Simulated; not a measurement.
# TiO2: a test of stability by relaxation, part 4 of 4

This session takes TiO2 and sets out to relax the cell and disturb the structure and relax it again.

DFT PBE, scalar-relativistic, plane waves, PAW.

## (9) Relaxing from there

input.yaml reads:

```yaml
crystal:
  lattice:
    - [4.643064511, 0.0, 0.0]
    - [0.0, 4.643064511, 0.0]
    - [0.0, 0.0, 2.964024399]
  atoms:
    - { symbol: Ti, position: [-0.0022443667, -0.0003198377, 0.008711679] }
    - { symbol: Ti, position: [0.5012076256, 0.4997879825, 0.4854925868] }
    - { symbol: O, position: [0.3029514723, 0.2998326115, 0.0226403897] }
    - { symbol: O, position: [0.2065929964, 0.8061054134, 0.4720049681] }
    - { symbol: O, position: [0.6954972373, 0.7032380316, 0.031726524] }
    - { symbol: O, position: [0.7959950352, 0.1913557986, 0.4794238525] }
basis:
  ecutwfc: 420
kpoints:
  mp_grid: { grid: [6, 6, 8] }
hamiltonian:
  xc: pbe
scf:
  occupations: { method: gaussian, width: 0.05 }
output:
  forces: true
  stress: true
  eigenvalues: true
  write_density: true
  write_potential: true
  elf: true
  volumetric_format: npy
relax:
  adjacent_minimum: "off"
  f_tol: 0.01
  max_steps: 80
  cell: { stress_tol: 0.1 }
```

The run is started by

```console
$ dft run input.yaml --threads 1 --pin off --max-ram 2560MiB --backend cpu --events-out ev --progress --plain --runs-dir out
```

The program printed:

```text
Warning: RAYON_NUM_THREADS=1 ignored (pool sized by the plan → 1); use --threads N
Engine: dft, x86_64-unknown-linux-gnu
Pseudopotentials: kind: paw
Pseudopotential: Ti, paw, valence charge 12, recommended cutoff 420 eV (normal), Ti.paw
Pseudopotential: O, paw, valence charge 6, recommended cutoff 420 eV (normal), O.paw
Functional definition: PBE
  parameter kappa = 0.804
  parameter beta = 0.06672455060314922
  exchange = pbe_x(kappa = kappa, mu = beta*pi^2/3)
  correlation = pbe_c(beta = beta)
Crystal: 6 atoms, lattice volume = 63.899 Å³
Basis set: ecut = 420 eV, 1241 PW (Γ), exchange–correlation on 64×64×40 points (8 copies of the dense FFT grid, shifted against one another)
Bands: 30, of which v1, the nominal top of the filled ones, is band 24 counted from 1 (23 counted from 0)
Symmetry: 1 space group operations
Space group: P1 (ITA 1), of the structure as read, at distance tolerance 4.0e-5 Å
k-points: 148 of 288 (time reversal used)
Non-local potential: Ti, projectors of the file, l = 0: 3, l = 1: 2, l = 2: 3, l = 3: 1
Non-local potential: O, projectors of the file, l = 0: 2, l = 1: 2, l = 2: 1
PAW form: soft (Blöchl's): semilocal exchange-correlation on the pseudo side does not see the compensation charge
PAW one-centre angular grid: Ti, 590 points (default); XC on 64 Gauss nodes
PAW one-centre angular grid: O, 110 points (default); XC on 64 Gauss nodes
Initial density: superposition of atomic densities (neutral atoms: chi_scale 0, normalization atom), corrected by the library's trained network
Initial wavefunctions: pseudopotential atomic-orbital guess
Functional: x = pbe(κ = 0.804, μ = 0.2195149727645171), c = pbe(β = 0.06672455060314922)
SCF iter   1: F=—  HF=-7277.173834 eV  |F-HF|=—  |Δ(HF+E_count)|=         —  Δρ=2.63e-3  dr2=3.25e-3  ethr=1.77e-3  ⟨swp⟩=4.9  Hψ=17724  notcnv=0
preconditioner: auto → Resta (q_TF=auto, 2.601 Å⁻¹)  ε∞=8.9  [insulator: Δε(μ)=1.829 eV  Ē_g=9.336 eV  σ=0.050 eV  W_gap=1.00  n_scr=18 (ndim 8)  ℏωp=26.3 eV  f_vac=0.023  D(μ)=0.00/eV (n_scr^D=0)  ε∞_Penn≈8.9]
SCF iter   2: F=—  HF=-7277.174351 eV  |F-HF|=—  |Δ(HF+E_count)|=   5.17e-4  Δρ=1.62e-3  dr2=9.81e-4  ethr=6.77e-6  ⟨swp⟩=2.2  Hψ=8303  notcnv=0
SCF iter   3: F=—  HF=-7277.174476 eV  |F-HF|=—  |Δ(HF+E_count)|=   1.25e-4  Δρ=7.69e-4  dr2=2.24e-4  ethr=2.04e-6  ⟨swp⟩=2.0  Hψ=5883  notcnv=0
SCF iter   4: F=—  HF=-7277.174643 eV  |F-HF|=—  |Δ(HF+E_count)|=   1.67e-4  Δρ=2.66e-4  dr2=3.71e-5  ethr=4.68e-7  ⟨swp⟩=2.9  Hψ=7322  notcnv=0
SCF iter   5: F=—  HF=-7277.174817 eV  |F-HF|=—  |Δ(HF+E_count)|=   1.74e-4  Δρ=9.81e-5  dr2=7.34e-6  ethr=7.73e-8  ⟨swp⟩=2.0  Hψ=6001  notcnv=0
SCF iter   6: F=—  HF=-7277.174817 eV  |F-HF|=—  |Δ(HF+E_count)|=   1.86e-8  Δρ=2.58e-5  dr2=4.59e-7  ethr=1.53e-8  ⟨swp⟩=2.0  Hψ=5973  notcnv=0
SCF iter   7: F=—  HF=-7277.174817 eV  |F-HF|=—  |Δ(HF+E_count)|=   2.35e-7  Δρ=1.35e-5  dr2=1.13e-7  ethr=2.08e-10  ⟨swp⟩=11.3  Hψ=29289  notcnv=0
SCF iter   8: F=-7277.174817 eV  HF=-7277.174817 eV  |F-HF|=2.11e-9  |Δ(HF+E_count)|=   4.33e-8  Δρ=5.58e-6  dr2=1.88e-8  ethr=2.08e-10  ⟨swp⟩=8.4  Hψ=25824  notcnv=0
SCF 1 converged in 8 iterations: F = -7277.174817 eV  dr2 = 1.88e-8
relax step   1: F+E_penalty+E_count = -7277.17481702 eV  Δ(F+E_penalty+E_count) = +0.000e0 eV  max|allowed force component| = 7.200e-1 eV/Å  Δτ_max = 0.0000 Å  P = +0.858 GPa  Ω = 63.899 Å³  (8 SCF iters, dr2 threshold 1.00e-7 eV, accepted)
Crystal: 6 atoms, lattice volume = 64.144 Å³
Initial density: handed on by an earlier stage of this run
Initial wavefunctions: those handed on with the density
iter 1 solved again at ethr=2.71e-5 eV; its pass at ethr=3.10e-3 eV (dr2=1.30e-2 eV) is discarded
SCF iter   1: F=—  HF=-7277.285000 eV  |F-HF|=—  |Δ(HF+E_count)|=         —  Δρ=6.97e-3  dr2=1.35e-2  ethr=2.71e-5  ⟨swp⟩=1.2  Hψ=23702  notcnv=0
preconditioner: auto → Resta (q_TF=auto, 2.600 Å⁻¹)  ε∞=8.9  [insulator: Δε(μ)=1.951 eV  Ē_g=9.352 eV  σ=0.050 eV  W_gap=1.00  n_scr=18 (ndim 8)  ℏωp=26.2 eV  f_vac=0.025  D(μ)=0.00/eV (n_scr^D=0)  ε∞_Penn≈8.9]
SCF iter   2: F=—  HF=-7277.285661 eV  |F-HF|=—  |Δ(HF+E_count)|=   6.61e-4  Δρ=4.01e-3  dr2=5.02e-3  ethr=2.71e-5  ⟨swp⟩=2.4  Hψ=5713  notcnv=0
SCF iter   3: F=—  HF=-7277.286669 eV  |F-HF|=—  |Δ(HF+E_count)|=   1.01e-3  Δρ=2.64e-3  dr2=4.29e-3  ethr=1.05e-5  ⟨swp⟩=2.0  Hψ=7171  notcnv=0
SCF iter   4: F=—  HF=-7277.286056 eV  |F-HF|=—  |Δ(HF+E_count)|=   6.13e-4  Δρ=4.26e-4  dr2=7.69e-5  ethr=8.95e-6  ⟨swp⟩=2.1  Hψ=5872  notcnv=0
SCF iter   5: F=—  HF=-7277.286071 eV  |F-HF|=—  |Δ(HF+E_count)|=   1.49e-5  Δρ=2.77e-4  dr2=4.39e-5  ethr=1.60e-7  ⟨swp⟩=2.0  Hψ=6799  notcnv=0
SCF iter   6: F=—  HF=-7277.286067 eV  |F-HF|=—  |Δ(HF+E_count)|=   3.56e-6  Δρ=6.05e-5  dr2=2.21e-6  ethr=9.14e-8  ⟨swp⟩=2.0  Hψ=6254  notcnv=0
SCF iter   7: F=-7277.286069 eV  HF=-7277.286069 eV  |F-HF|=3.04e-8  |Δ(HF+E_count)|=   1.08e-6  Δρ=2.30e-5  dr2=3.57e-7  ethr=1.25e-9  ⟨swp⟩=9.9  Hψ=32639  notcnv=0
SCF 2 converged in 7 iterations: F = -7277.286069 eV  dr2 = 3.57e-7
  Residual-converged pass: ⟨swp⟩=1.1  Hψ=5043  notcnv=0  max |occ|·‖R‖ = 7.1e-9 eV (tolerance 1.0e-8 eV)  dr2=3.57e-7  dr2_onsite=2.31e-8  max |Δocc| = 3.1e-173
relax step   2: F+E_penalty+E_count = -7277.28606855 eV  Δ(F+E_penalty+E_count) = -1.113e-1 eV  max|allowed force component| = 2.887e-1 eV/Å  Δτ_max = 0.0706 Å  P = -0.170 GPa  Ω = 64.144 Å³  energy of the carried Pulay correction = -1.106e-3 eV  (7 SCF iters, dr2 threshold 6.00e-7 eV, accepted)
Crystal: 6 atoms, lattice volume = 63.757 Å³
iter 1 solved again at ethr=9.47e-5 eV; its pass at ethr=3.10e-3 eV (dr2=4.55e-2 eV) is discarded
SCF iter   1: F=—  HF=-7277.320424 eV  |F-HF|=—  |Δ(HF+E_count)|=         —  Δρ=1.05e-2  dr2=4.59e-2  ethr=9.47e-5  ⟨swp⟩=1.0  Hψ=24810  notcnv=0
preconditioner: auto → Resta (q_TF=auto, 2.602 Å⁻¹)  ε∞=8.9  [insulator: Δε(μ)=1.898 eV  Ē_g=9.350 eV  σ=0.050 eV  W_gap=1.00  n_scr=18 (ndim 8)  ℏωp=26.3 eV  f_vac=0.023  D(μ)=0.00/eV (n_scr^D=0)  ε∞_Penn≈8.9]
SCF iter   2: F=—  HF=-7277.310393 eV  |F-HF|=—  |Δ(HF+E_count)|=   1.00e-2  Δρ=5.80e-3  dr2=1.57e-2  ethr=9.47e-5  ⟨swp⟩=2.3  Hψ=6841  notcnv=0
SCF iter   3: F=—  HF=-7277.308109 eV  |F-HF|=—  |Δ(HF+E_count)|=   2.28e-3  Δρ=4.88e-3  dr2=1.45e-2  ethr=3.27e-5  ⟨swp⟩=2.0  Hψ=7665  notcnv=0
SCF iter   4: F=—  HF=-7277.305403 eV  |F-HF|=—  |Δ(HF+E_count)|=   2.71e-3  Δρ=7.03e-4  dr2=2.03e-4  ethr=3.03e-5  ⟨swp⟩=2.0  Hψ=7082  notcnv=0
SCF iter   5: F=—  HF=-7277.305455 eV  |F-HF|=—  |Δ(HF+E_count)|=   5.22e-5  Δρ=3.80e-4  dr2=1.02e-4  ethr=4.24e-7  ⟨swp⟩=2.1  Hψ=7305  notcnv=0
SCF iter   6: F=—  HF=-7277.305444 eV  |F-HF|=—  |Δ(HF+E_count)|=   1.06e-5  Δρ=1.29e-4  dr2=9.25e-6  ethr=2.13e-7  ⟨swp⟩=2.0  Hψ=6134  notcnv=0
SCF iter   7: F=—  HF=-7277.305447 eV  |F-HF|=—  |Δ(HF+E_count)|=   2.59e-6  Δρ=5.93e-5  dr2=1.83e-6  ethr=1.93e-8  ⟨swp⟩=2.0  Hψ=6624  notcnv=0
SCF iter   8: F=-7277.305447 eV  HF=-7277.305447 eV  |F-HF|=8.41e-8  |Δ(HF+E_count)|=   5.85e-7  Δρ=2.56e-5  dr2=3.60e-7  ethr=1.25e-9  ⟨swp⟩=9.7  Hψ=31938  notcnv=0
SCF 3 converged in 8 iterations: F = -7277.305447 eV  dr2 = 3.60e-7
  Residual-converged pass: ⟨swp⟩=1.1  Hψ=5046  notcnv=0  max |occ|·‖R‖ = 7.1e-9 eV (tolerance 1.0e-8 eV)  dr2=3.60e-7  dr2_onsite=3.07e-8  max |Δocc| = 3.9e-162
relax step   3: F+E_penalty+E_count = -7277.30544739 eV  Δ(F+E_penalty+E_count) = -1.938e-2 eV  max|allowed force component| = 7.473e-3 eV/Å  Δτ_max = 0.0668 Å  P = +0.622 GPa  Ω = 63.757 Å³  energy of the carried Pulay correction = +6.393e-4 eV  (8 SCF iters, dr2 threshold 6.00e-7 eV, accepted)
[... from here on, the SCF cycles and remarks between the steps are left out ...]
relax step   4: F+E_penalty+E_count = -7277.30513153 eV  Δ(F+E_penalty+E_count) = +3.159e-4 eV  max|allowed force component| = 7.060e-3 eV/Å  Δτ_max = 0.0294 Å  P = -0.053 GPa  Ω = 63.979 Å³  energy of the carried Pulay correction = -3.654e-4 eV  (6 SCF iters, dr2 threshold 6.00e-7 eV, accepted)
relax step   5: F+E_penalty+E_count = -7277.30487933 eV  Δ(F+E_penalty+E_count) = +2.522e-4 eV  max|allowed force component| = 1.404e-2 eV/Å  Δτ_max = 0.0234 Å  P = +0.021 GPa  Ω = 64.036 Å³  energy of the carried Pulay correction = -6.182e-4 eV  (11 SCF iters, accepted)
relax step   6: F+E_penalty+E_count = -7277.30505978 eV  Δ(F+E_penalty+E_count) = -1.805e-4 eV  max|allowed force component| = 4.254e-3 eV/Å  Δτ_max = 0.0117 Å  P = -0.051 GPa  Ω = 64.011 Å³  energy of the carried Pulay correction = -5.085e-4 eV  (7 SCF iters, dr2 threshold 7.58e-8 eV, accepted)
relax step   7: F+E_penalty+E_count = -7277.30506699 eV  Δ(F+E_penalty+E_count) = -7.206e-6 eV  max|allowed force component| = 2.306e-3 eV/Å  Δτ_max = 0.0021 Å  P = -0.019 GPa  Ω = 64.011 Å³  energy of the carried Pulay correction = -5.095e-4 eV  (8 SCF iters, accepted)
relax step   8: F+E_penalty+E_count = -7277.30504362 eV  Δ(F+E_penalty+E_count) = +2.337e-5 eV  max|allowed force component| = 3.791e-3 eV/Å  Δτ_max = 0.0026 Å  P = -0.002 GPa  Ω = 64.017 Å³  energy of the carried Pulay correction = -5.342e-4 eV  (8 SCF iters, accepted)
relax step   9: F+E_penalty+E_count = -7277.30506084 eV  Δ(F+E_penalty+E_count) = -1.723e-5 eV  max|allowed force component| = 1.861e-3 eV/Å  Δτ_max = 0.0006 Å  P = +0.001 GPa  Ω = 64.013 Å³  energy of the carried Pulay correction = -5.184e-4 eV  (7 SCF iters, accepted)
relax step  10: F+E_penalty+E_count = -7277.30507391 eV  Δ(F+E_penalty+E_count) = -1.307e-5 eV  max|allowed force component| = 1.100e-3 eV/Å  Δτ_max = 0.0007 Å  P = +0.002 GPa  Ω = 64.011 Å³  energy of the carried Pulay correction = -5.056e-4 eV  (7 SCF iters, accepted)
relax step  11: F+E_penalty+E_count = -7277.30506595 eV  Δ(F+E_penalty+E_count) = +7.957e-6 eV  max|allowed force component| = 1.074e-3 eV/Å  Δτ_max = 0.0002 Å  P = -0.001 GPa  Ω = 64.012 Å³  energy of the carried Pulay correction = -5.137e-4 eV  (6 SCF iters, accepted)
relax step  12: F+E_penalty+E_count = -7277.30504999 eV  Δ(F+E_penalty+E_count) = +1.596e-5 eV  max|allowed force component| = 1.156e-3 eV/Å  Δτ_max = 0.0008 Å  P = -0.004 GPa  Ω = 64.016 Å³  energy of the carried Pulay correction = -5.306e-4 eV  (7 SCF iters, accepted)
relax step  13: F+E_penalty+E_count = -7277.30501925 eV  Δ(F+E_penalty+E_count) = +3.074e-5 eV  max|allowed force component| = 1.370e-3 eV/Å  Δτ_max = 0.0012 Å  P = -0.018 GPa  Ω = 64.023 Å³  energy of the carried Pulay correction = -5.633e-4 eV  (7 SCF iters, accepted)
relax step  14: F+E_penalty+E_count = -7277.30495652 eV  Δ(F+E_penalty+E_count) = +6.273e-5 eV  max|allowed force component| = 3.648e-3 eV/Å  Δτ_max = 0.0053 Å  P = -0.020 GPa  Ω = 64.039 Å³  energy of the carried Pulay correction = -6.330e-4 eV  (9 SCF iters, accepted)
relax step  15: F+E_penalty+E_count = -7277.30481864 eV  Δ(F+E_penalty+E_count) = +1.379e-4 eV  max|allowed force component| = 4.605e-3 eV/Å  Δτ_max = 0.0076 Å  P = -0.080 GPa  Ω = 64.072 Å³  energy of the carried Pulay correction = -7.819e-4 eV  (10 SCF iters, accepted)
relax step  16: F+E_penalty+E_count = -7277.30477642 eV  Δ(F+E_penalty+E_count) = +4.222e-5 eV  max|allowed force component| = 6.076e-3 eV/Å  Δτ_max = 0.0074 Å  P = -0.095 GPa  Ω = 64.089 Å³  energy of the carried Pulay correction = -8.600e-4 eV  (8 SCF iters, dr2 threshold 2.69e-8 eV, accepted)
relax step  17: F+E_penalty+E_count = -7277.12308456 eV  Δ(F+E_penalty+E_count) = +1.817e-1 eV  max|allowed force component| = 1.080e0 eV/Å  Δτ_max = 0.1852 Å  P = +6.482 GPa  Ω = 64.444 Å³  energy of the carried Pulay correction = -2.456e-3 eV  (11 SCF iters, dr2 threshold 3.67e-8 eV, rejected (line search))
relax step  18: F+E_penalty+E_count = -7277.30487838 eV  Δ(F+E_penalty+E_count) = -1.020e-4 eV  max|allowed force component| = 1.775e-2 eV/Å  Δτ_max = 0.0054 Å  P = -0.103 GPa  Ω = 64.075 Å³  energy of the carried Pulay correction = -7.950e-4 eV  (13 SCF iters, accepted)
relax step  19: F+E_penalty+E_count = -7277.30550348 eV  Δ(F+E_penalty+E_count) = -6.251e-4 eV  max|allowed force component| = 6.736e-3 eV/Å  Δτ_max = 0.0498 Å  P = -0.002 GPa  Ω = 64.090 Å³  energy of the carried Pulay correction = -8.643e-4 eV  (9 SCF iters, dr2 threshold 4.25e-8 eV, accepted)
relax step  20: F+E_penalty+E_count = -7277.23878266 eV  Δ(F+E_penalty+E_count) = +6.672e-2 eV  max|allowed force component| = 6.675e-1 eV/Å  Δτ_max = 0.1466 Å  P = +4.166 GPa  Ω = 64.192 Å³  energy of the carried Pulay correction = -1.323e-3 eV  (13 SCF iters, rejected (line search))
relax step  21: F+E_penalty+E_count = -7277.30513268 eV  Δ(F+E_penalty+E_count) = +3.708e-4 eV  max|allowed force component| = 3.878e-2 eV/Å  Δτ_max = 0.0066 Å  P = -0.234 GPa  Ω = 64.139 Å³  energy of the carried Pulay correction = -1.087e-3 eV  (13 SCF iters, rejected (line search))
relax step  22: F+E_penalty+E_count = -7277.30553372 eV  Δ(F+E_penalty+E_count) = -3.023e-5 eV  max|allowed force component| = 6.090e-3 eV/Å  Δτ_max = 0.0032 Å  P = -0.025 GPa  Ω = 64.090 Å³  energy of the carried Pulay correction = -8.626e-4 eV  (9 SCF iters, accepted)
relax step  23: F+E_penalty+E_count = -7277.30556307 eV  Δ(F+E_penalty+E_count) = -2.935e-5 eV  max|allowed force component| = 6.600e-3 eV/Å  Δτ_max = 0.0059 Å  P = -0.047 GPa  Ω = 64.092 Å³  energy of the carried Pulay correction = -8.707e-4 eV  (9 SCF iters, accepted)
Crystal: 6 atoms, lattice volume = 64.093 Å³
iter 1 solved again at ethr=5.64e-7 eV; its pass at ethr=3.10e-3 eV (dr2=2.71e-4 eV) is discarded
SCF iter   1: F=—  HF=-7277.305651 eV  |F-HF|=—  |Δ(HF+E_count)|=         —  Δρ=1.00e-3  dr2=2.89e-4  ethr=5.64e-7  ⟨swp⟩=2.3  Hψ=22307  notcnv=0
preconditioner: auto → Resta (q_TF=auto, 2.600 Å⁻¹)  ε∞=8.9  [insulator: Δε(μ)=1.922 eV  Ē_g=9.327 eV  σ=0.050 eV  W_gap=1.00  n_scr=18 (ndim 8)  ℏωp=26.2 eV  f_vac=0.025  D(μ)=0.00/eV (n_scr^D=0)  ε∞_Penn≈8.9]
SCF iter   2: F=—  HF=-7277.305597 eV  |F-HF|=—  |Δ(HF+E_count)|=   5.43e-5  Δρ=5.35e-4  dr2=9.10e-5  ethr=5.64e-7  ⟨swp⟩=1.0  Hψ=4454  notcnv=0
SCF iter   3: F=—  HF=-7277.305595 eV  |F-HF|=—  |Δ(HF+E_count)|=   2.10e-6  Δρ=2.11e-4  dr2=2.84e-5  ethr=1.90e-7  ⟨swp⟩=2.0  Hψ=6485  notcnv=0
SCF iter   4: F=—  HF=-7277.305587 eV  |F-HF|=—  |Δ(HF+E_count)|=   8.00e-6  Δρ=4.85e-5  dr2=1.06e-6  ethr=5.91e-8  ⟨swp⟩=2.0  Hψ=5978  notcnv=0
SCF iter   5: F=—  HF=-7277.305590 eV  |F-HF|=—  |Δ(HF+E_count)|=   3.05e-6  Δρ=2.50e-5  dr2=3.87e-7  ethr=2.21e-9  ⟨swp⟩=2.0  Hψ=6465  notcnv=0
SCF iter   6: F=—  HF=-7277.305590 eV  |F-HF|=—  |Δ(HF+E_count)|=   3.73e-8  Δρ=8.62e-6  dr2=4.66e-8  ethr=8.07e-10  ⟨swp⟩=2.0  Hψ=6224  notcnv=0
SCF iter   7: F=—  HF=-7277.305590 eV  |F-HF|=—  |Δ(HF+E_count)|=   1.05e-8  Δρ=3.96e-6  dr2=8.30e-9  ethr=9.72e-11  ⟨swp⟩=2.0  Hψ=6281  notcnv=0
SCF iter   8: F=—  HF=-7277.305590 eV  |F-HF|=—  |Δ(HF+E_count)|=   3.03e-9  Δρ=1.67e-6  dr2=1.46e-9  ethr=1.73e-11  ⟨swp⟩=2.0  Hψ=6467  notcnv=0
SCF iter   9: F=—  HF=-7277.305590 eV  |F-HF|=—  |Δ(HF+E_count)|=  8.07e-10  Δρ=7.73e-7  dr2=4.02e-10  ethr=3.03e-12  ⟨swp⟩=2.0  Hψ=6360  notcnv=0
SCF iter  10: F=-7277.305590 eV  HF=-7277.305590 eV  |F-HF|=4.82e-11  |Δ(HF+E_count)|=  4.55e-11  Δρ=2.73e-7  dr2=2.50e-11  ethr=1.00e-12  ⟨swp⟩=6.0  Hψ=19822  notcnv=0
SCF 24 converged in 10 iterations: F = -7277.305590 eV  dr2 = 2.50e-11
relax step  24: F+E_penalty+E_count = -7277.30558968 eV  Δ(F+E_penalty+E_count) = -2.662e-5 eV  max|allowed force component| = 7.680e-3 eV/Å  Δτ_max = 0.0078 Å  P = -0.032 GPa  Ω = 64.093 Å³  energy of the carried Pulay correction = -8.793e-4 eV  (10 SCF iters, accepted)
Step cancelled. What follows is not a result of the run: it is the report of the last solve that finished, which converged after 10 SCF iterations.
Free energy (F): -7277.305590 eV
Harris-Foulkes:  -7277.305590 eV  (|F-HF|=4.82e-11)
Internal energy: -7277.305590 eV  (E = F + TS)
E sigma→0 (E₀):  -7277.305590 eV
Fermi energy:    9.685140 eV
--- Per-component energies (eV) ---
  E_band       = -408.659902
  E_kinetic    = 1244.091791
  E_local      = -3140.240162  (includes V_loc(G=0)·N_el)
  E_nonlocal   = 196.369054
  E_hartree    = 1194.677414
  E_xc         = -492.071693
  E_vxc        = -623.127879  (∫ρ·V_xc dr)
  E_paw        = -2721.532222  (= ΣΔE_a)
  E_vpaw       = -475.117716  (= ΣTr[D̂ρ^β])
  E_aug_tail   = 0.010176  (compensation charges beyond the density's cutoff)
  E_ewald      = -3558.609948
  E_smearing   = -0.000000  (= −TS)
  E_closure    = 0.000000  (closes the sum)
  Σ components = -7277.305590   (vs F -7277.305590, Δ=0.00e0)
--- Forces (eV/Å), atoms counted from 1 ---
  atom   1  Ti    -0.00027700    -0.00767959     0.00211776
  atom   2  Ti    -0.00216261     0.00763146     0.00406075
  atom   3  O     -0.00100719    -0.00274563    -0.00623571
  atom   4  O     -0.00146807     0.00593969     0.00060269
  atom   5  O      0.00372180    -0.00257551    -0.00164547
  atom   6  O      0.00119483    -0.00057056     0.00109842
  max |Σ_I F_I| component: 1.77e-6 eV/Å
--- Stress (GPa, compression-positive) ---
       -0.725487      -0.003509      -0.004350
       -0.003509      -0.725896       0.016192
       -0.004350       0.016192      -0.809460
  P = ⅓ Tr σ = -0.7536 GPa (-7.536 kbar)
--- Band table (eV; the first three rows and the last of 148) ---
  k-point 0: bands = ["-48.1615", "-48.1469", "-24.4635", "-24.4606", "-24.3156", "-24.3121", "-24.2693", "-24.2392", "-9.3454", "-8.2214", "-7.5456", "-7.5440", "3.0979", "3.5402", "4.0036", "5.0046", "5.0278", "6.2083", "6.2267", "6.8404", "7.9817", "8.1967", "8.2173", "8.7237", "10.6465", "10.9232", "11.1894", "11.2237", "11.2987", "13.0075"]
  k-point 1: bands = ["-48.1553", "-48.1418", "-24.4473", "-24.4446", "-24.3353", "-24.3110", "-24.3102", "-24.3041", "-9.1891", "-8.1336", "-7.6157", "-7.6144", "3.3192", "3.7056", "4.1743", "4.8403", "4.8589", "6.3806", "6.5188", "6.5331", "7.3434", "7.9365", "7.9881", "8.6496", "10.9092", "11.0425", "11.0527", "11.4114", "11.5619", "13.0746"]
  k-point 2: bands = ["-48.1400", "-48.1296", "-24.4851", "-24.4656", "-24.4057", "-24.4035", "-24.3054", "-24.3030", "-8.7851", "-7.9427", "-7.7844", "-7.7838", "3.8832", "4.0969", "4.6214", "4.7527", "4.7871", "5.4958", "6.2564", "6.9724", "6.9865", "7.2617", "7.3048", "8.2954", "10.9305", "11.2693", "11.4403", "11.8248", "11.9798", "12.7238"]
  k-point 147: bands = ["-48.1157", "-48.1148", "-24.6871", "-24.6854", "-24.3320", "-24.3312", "-24.3144", "-24.3133", "-8.1063", "-8.1056", "-7.8336", "-7.8240", "4.1592", "4.1609", "4.2633", "4.2885", "5.2486", "5.3074", "6.0472", "6.0507", "7.4724", "7.5254", "8.0223", "8.0248", "11.2790", "11.3625", "11.8741", "11.8771", "11.9473", "11.9553"]
End of that report.
Error: SIGTERM received: cancelled by the caller after 24 completed ionic steps
```

Wall time 7.9 min (1 thread of Intel Xeon 6975P-C (Granite Rapids), shared host).

The run hit its time limit, so its numbers aren't used.

## (10) Outcome

What follows sums up all 4 parts. Changes of volume or cell count from the first structure of part 1.

| quantity | value |
| --- | --- |
| relaxed cell | a = 4.643 Å, b = 4.643 Å, c = 2.964 Å, α = 90.00°, β = 90.00°, γ = 90.00° |
| space group (0.01 Å) | P4_2/mnm (No. 136) |
| volume | 10.65 Å³/atom |
| formation energy (elements from runs with the same settings, not shown) | -3.02 eV/atom |
| all atoms moved at random, sigma 0.05 A a component | converged, pressure 0.9 GPa, gap on the mesh 1.85 eV |
| all atoms moved at random, sigma 0.05 A a component; relaxed back | timeout |
| step 4, run with n_extra_bands 1 (against step 3) | 0.0 meV/atom |
| step 6, run with ecutrho_ratio 12, xc_grid 2 (against step 5) | 0.0 meV/atom |

In words: The cell grew by 2.3 % in volume on relaxing. PBE usually gives cells somewhat too large. A measured lattice constant a of TiO2 is 4.592 Å (300 K; powder; quoted in “Phonon quarticity induced by changes in phonon-tracked hybridization during lattice expansion and its stabilization of rutile TiO2”, 2015, arxiv:1502.04667); the calculated 4.643 Å misses it by +1.1 %. 3 values of this kind are on record in papers (4.592 to 4.594 Å); this one was drawn at random among those near their median. Measured lattice constant c of TiO2: 2.958 Å (300 K; powder; quoted in “Phonon quarticity induced by changes in phonon-tracked hybridization during lattice expansion and its stabilization of rutile TiO2”, 2015, arxiv:1502.04667). This calculation gives 2.964 Å (+0.2 %). 2 values of this kind are on record in papers (2.958 to 2.959 Å); this one was drawn at random among those near their median. That is the cell relaxed with PBE, without thermal expansion or zero-point motion. One relaxation did not finish, so whether it returns stays open.

The gaps are Kohn-Sham values of a semilocal functional, not quasiparticle or optical gaps. Such gaps usually fall short of the measured ones.
